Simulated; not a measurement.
# RbBrF6: relaxation and properties, part 3 of 3

This session takes RbBrF6 and sets out to find the equilibrium cell.

DFT PBE, scalar-relativistic, plane waves, PAW. Earlier steps stand in the parts before.

## (4) Second relaxation

input.yaml reads:

```yaml
crystal:
  lattice:
    - [3.9997980205, 2.3092844638, 2.6263245182]
    - [-3.9997980205, 2.3092844638, 2.6263245182]
    - [0.0, -4.6185689277, 2.6263245182]
  atoms:
    - { symbol: Br, position: [1.0, 0.0, 0.0] }
    - { symbol: Rb, position: [0.5, 0.5, 0.5] }
    - { symbol: F, position: [0.2711034651, 0.2340937481, 0.9223216094] }
    - { symbol: F, position: [0.7288965349, 0.7659062519, 0.0776783906] }
    - { symbol: F, position: [0.9223216094, 0.2711034651, 0.2340937481] }
    - { symbol: F, position: [0.0776783906, 0.7288965349, 0.7659062519] }
    - { symbol: F, position: [0.2340937481, 0.9223216094, 0.2711034651] }
    - { symbol: F, position: [0.7659062519, 0.0776783906, 0.7288965349] }
basis:
  ecutwfc: 420
kpoints:
  mp_grid: { grid: [6, 6, 6] }
hamiltonian:
  xc: pbe
scf:
  occupations: { method: gaussian, width: 0.02 }
output:
  forces: true
  stress: true
  eigenvalues: true
  write_density: true
  write_potential: true
  elf: true
  volumetric_format: npy
relax:
  adjacent_minimum: "off"
  f_tol: 0.005
  max_steps: 80
  cell: { stress_tol: 0.05 }
```

Command:

```sh
$ dft run input.yaml --threads 4 --pin off --max-ram 10240MiB --backend cpu --events-out ev --progress --plain --runs-dir out
```

Output (excerpt; [...] marks lines left out):

```text
Warning: RAYON_NUM_THREADS=4 ignored (pool sized by the plan → 4); use --threads N
[...]
Pseudopotentials: kind: paw
Pseudopotential: Br, paw, valence charge 7, recommended cutoff 420 eV (normal), Br.paw
Pseudopotential: Rb, paw, valence charge 9, recommended cutoff 420 eV (normal), Rb.paw
Pseudopotential: F, paw, valence charge 7, recommended cutoff 420 eV (normal), F.paw
Functional definition: PBE
[...]
Crystal: 8 atoms, lattice volume = 145.551 Å³
[...]
    - { symbol: Rb, position: [0.5, 0.5, 0.4999999999999999] }
    - { symbol: F, position: [0.2711034651, 0.2340937481, 0.9223216093999999] }
    - { symbol: F, position: [0.7288965348999998, 0.7659062519, 0.07767839059999981] }
    - { symbol: F, position: [0.9223216094000001, 0.27110346510000005, 0.23409374809999994] }
    - { symbol: F, position: [0.07767839060000004, 0.7288965349, 0.7659062519] }
    - { symbol: F, position: [0.23409374809999994, 0.9223216094, 0.2711034650999999] }
    - { symbol: F, position: [0.7659062519, 0.07767839060000004, 0.7288965348999998] }
```

Wall time 5.2 s (4 threads of AMD EPYC 7B13 (Zen 3), shared host); peak memory 0.61 GiB.

Relaxation path:

```csv
step,energy from step 1 (eV/cell),largest force component (eV/Å),pressure (GPa),volume (Å³)
1,0.0000,0.0013,0.04,145.55
2,0.0000,0.0013,0.04,145.55
```

Step 1 is the start. Step 2 repeats the geometry before it on a plane-wave basis chosen anew for that cell, so its energy need not be comparable with the rows above.

Lengths and angles in the start's conventional setting:

|  | before | after | change |
| --- | --- | --- | --- |
| a (Å) | 8.000 | 8.000 | 0.0 % |
| b (Å) | 8.000 | 8.000 | 0.0 % |
| c (Å) | 7.879 | 7.879 | 0.0 % |
| volume (Å³/atom) | 18.19 | 18.19 | 0.0 % |
| shortest distance (Å) | 1.900 | 1.900 | 0.0 % |
| space group (0.01 Å) | R-3 | R-3 | same |

Forces and stress were held to the start's 6 operations: a distortion of lower symmetry was not tested.

The maps below are laid out on this run's own conventional cell (a, b, c = 8.000, 8.000, 7.879 Å).

Density in a lattice plane of the grid's cell (edges 8.00 and 7.88 Å, at 0.000 of the third edge), which holds Br and Rb.

Ten even steps from ' ' (0.01 e/Å³) to '@' (2.08 e/Å³):
```
--====::....                              ::====
--------==--..                          ....::--
......==##++..        ......          ..........
      ::--::..        ..::::..          ..      
                        ....                    
                                                
..                                              
**==::                                      ::==
@@@@**::                                  ::**@@
==%%%%::                                  ::%%%%
@@@@**::                                  ::**@@
**==::                                      ::==
..                                              
                                                
                      ....                      
        ..          ..::::..        ..::--::    
............          ......        ..++##==....
----::....                          ..--==------
--====::                              ....::====
..::==::                                  ::==::
```
Columns run along the first of these edges and rows up along the second, over one cell in 24 and 20 even steps from the bottom left corner. Atoms in the plane (fractional): Br at (0.00, 0.00), Rb at (0.00, 0.50).

ELF in the same plane.

Ten even steps from ' ' (0.00) to '@' (0.88):
```
..++%%==--==--..                      ....--%%++
%%##==++%%%%##--    ..--====::      ::====--==##
::..--##@@@@%%--    --**####++::    --****==::..
    --##%%%%**::    ==##%%%%**--    ::++**==..  
    ..==++++--      --**####**::      ::::..    
                      ::====::                  
%%##==                                    ..==##
@@@@@@##..                              ::##@@@@
++%%@@@@==                              ==@@@@%%
  ==@@@@++                              ++@@@@==
++%%@@@@==                              ==@@@@%%
@@@@@@##::                              ..##@@@@
%%##==..                                    ==##
                    ::====::                    
      ..::::      ::**####**--      --++++==..  
    ..==**++::    --**%%%%##==    ::**%%%%##--  
::..::==****--    ::++####**--    --%%@@@@##--..
%%##==--====::      ::====--..    --##%%%%++==##
..++%%--....                      ..--==--==%%++
    ##++..                              ..++##  
```
Columns run along the first of these edges and rows up along the second, over one cell in 24 and 20 even steps from the bottom left corner. Atoms in the plane (fractional): Br at (0.00, 0.00), Rb at (0.00, 0.50).

Both are smooth fields of the valence electrons: close to the nuclei they are not physical.

The highest ELF values outside the cores: 0.84 beside F, off the lines to its neighbours, 0.6 Å from F; 0.81 on the Br–F line, 0.7 Å from Br.

## (5) What came out

The summary covers parts 1 to 3. Changes of volume or cell count from the first structure of part 1.

| quantity | value |
| --- | --- |
| relaxed cell (conventional) | a = 8.000 Å, b = 8.000 Å, c = 7.879 Å, α = 90.00°, β = 90.00°, γ = 120.00° |
| space group (0.01 Å) | R-3 (No. 148) |
| volume | 18.19 Å³/atom |
| formation energy (elements from runs with the same settings, not shown) | -1.52 eV/atom |

Relaxation raised the volume by 16.1 %. Against the measured lattice constant a of RbBrF6, 7.576 Å (100 K; “Bromine Pentafluoride BrF5, the Formation of [BrF6]− Salts, and the Stereochemical (In)activity of the Bromine Lone Pairs”, 2022, pmc:10092034), the calculated 8.000 Å is off by +5.6 %. Against the measured lattice constant c of RbBrF6, 7.568 Å (100 K; “Bromine Pentafluoride BrF5, the Formation of [BrF6]− Salts, and the Stereochemical (In)activity of the Bromine Lone Pairs”, 2022, pmc:10092034), the calculated 7.879 Å is off by +4.1 %. That is the cell relaxed with PBE, without thermal expansion or zero-point motion. 
